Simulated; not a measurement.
# Br³²⁺ in [He] 2s1: an all-electron calculation

Aim: the levels, the sizes of the orbitals and the parts of the energy of the bromine ion Br32+.

Method: scalar-relativistic Kohn-Sham, BLYP, spin-polarised, spherical densities, finite nucleus; open shells are filled with parallel spins first. Code: a radial shooting solver on a logarithmic mesh, Libxc functionals.

## 1. What is computed

```
element            : bromine (Z = 35)
charge             : +32
electrons          : 3
configuration      : [He] 2s1
nuclear rms radius : 4.1629 fm
```

The outer shells:

Br³²⁺
```
[He] core
2s [↑ ]
```

In the logs a row gives level, spin channel, occupation and eigenvalue; Etot, Ekin, Encl (electron-nucleus), Eh (Hartree) and Exc are energies, all in hartree; err is the last residual, it the number of iterations.

## 2. Self-consistent calculation

Input:

```text
Z 35
configuration [He] 2s1
relativity scalar-relativistic
functional b88,lyp
spin polarised
nucleus finite rms 4.1629 fm
c 137.035999084
```

The run is started by

```sh
$ python run_ks.py task.json out
```

This one command runs every case of the session in turn.

Log:

```text
1s      1   1.0000        -585.51222196
2s      1   1.0000        -140.41436371
1s      2   1.0000        -585.17167926
2s      2   0.0000        -138.82938565
Etot -1365.6581570117849
Ekin 1410.478692640851
Encl -2812.0308905017073
Eh 61.44535163650571
Exc -25.551310787434296
err 2.315082914537741e-09
it 17
```

Residual by iteration: 2.6e+01, 1.8e+01, 4.3e-02, 3.6e-03, 1.7e-04, 7.8e-05, 4.8e-05, 5.3e-06, 2.9e-06, 1.9e-06, 3.6e-06, 9.7e-08, 2.4e-07, 9.9e-08, 1.4e-08, 2.3e-09, 2.3e-09.

## 3. Orbitals and density

Sizes of the orbitals, from the radial functions (bohr):

| level | occupation | energy (eV) | <r> | outermost maximum (interpolated) | 90 % within | nodes |
| --- | --- | --- | --- | --- | --- | --- |
| 1s up | 1 | -15932.6 | 0.04246 | 0.0278 | 0.0758 | 0 |
| 1s down | 1 | -15923.3 | 0.04245 | 0.0278 | 0.0758 | 0 |
| 2s up | 1 | -3820.9 | 0.1738 | 0.151 | 0.265 | 1 |

Radial density 4πr²ρ:

| r (bohr) | 4πr²ρ (e/bohr) |
| --- | --- |
| 0.00159 | 0.9856 |
| 0.00211 | 1.657 |
| 0.00280 | 2.715 |
| 0.00373 | 4.437 |
| 0.00498 | 7.096 |
| 0.00664 | 11.02 |
| 0.00878 | 16.29 |
| 0.0117 | 23.13 |
| 0.0156 | 30.65 |
| 0.0208 | 37.02 |
| 0.0278 | 39.51 |
| 0.0368 | 35.90 |
| 0.0490 | 26.26 |
| 0.0654 | 14.95 |
| 0.0872 | 7.844 |
| 0.115 | 6.505 |
| 0.154 | 6.698 |
| 0.205 | 4.635 |
| 0.274 | 1.685 |
| 0.362 | 0.2871 |
| 0.483 | 0.01645 |

Electron localisation function: r (bohr), ELF and a bar.

```
  0.00144  1.00 ##############################
  0.00192  1.00 ##############################
  0.00256  1.00 ##############################
  0.00339  1.00 ##############################
  0.00452  1.00 ##############################
  0.00603  1.00 ##############################
  0.00804  1.00 ##############################
   0.0106  1.00 ##############################
   0.0142  1.00 ##############################
   0.0189  1.00 ##############################
   0.0252  1.00 ##############################
   0.0334  1.00 ##############################
   0.0446  0.99 ##############################
   0.0594  0.79 ########################
   0.0793  0.12 ####
    0.105  0.17 #####
    0.140  0.92 ############################
    0.187  1.00 ##############################
    0.249  1.00 ##############################
    0.329  1.00 ##############################
    0.439  1.00 ##############################
```

Radial Coulomb (F) and exchange (G) integrals, eV:

| integral | shells | value |
| --- | --- | --- |
| F0 | 2s, 2s | 141.31 |
| F0 | 2s, 1s | 197.83 |
| G0 | 2s, 1s | 20.306 |
| F0 | 1s, 1s | 602.85 |

X-ray form factor f at sin θ/λ (1/Å): 0.05: 3.00, 0.15: 2.99, 0.25: 2.98, 0.4: 2.95, 0.6: 2.90, 1: 2.74, 1.5: 2.48.

## 4. What came out

```
                        quantity                    value
                    total energy      -1365.65816 hartree
exchange-correlation share of it                   1.87 %
                            −T/E                   1.0328
          highest occupied level        2s up, -3820.9 eV
    most extended occupied level  2s up, <r> = 0.174 bohr
 radius at density 0.001 e/bohr³               0.542 bohr
    maxima of the radial density                        2
         ionisation energy, NIST       3869.0 (theory) eV
```

2 principal shells are occupied and 2 maxima appear in the radial density. −T/E is 1.033: with relativity the kinetic term as defined here no longer equals −E. Minus the highest eigenvalue, 3820.9 eV, is 99 % of the tabulated ionisation energy (3869.0 eV). 

Timing: the run behind this needed 0.09 s of wall time on one thread (processor not recorded).
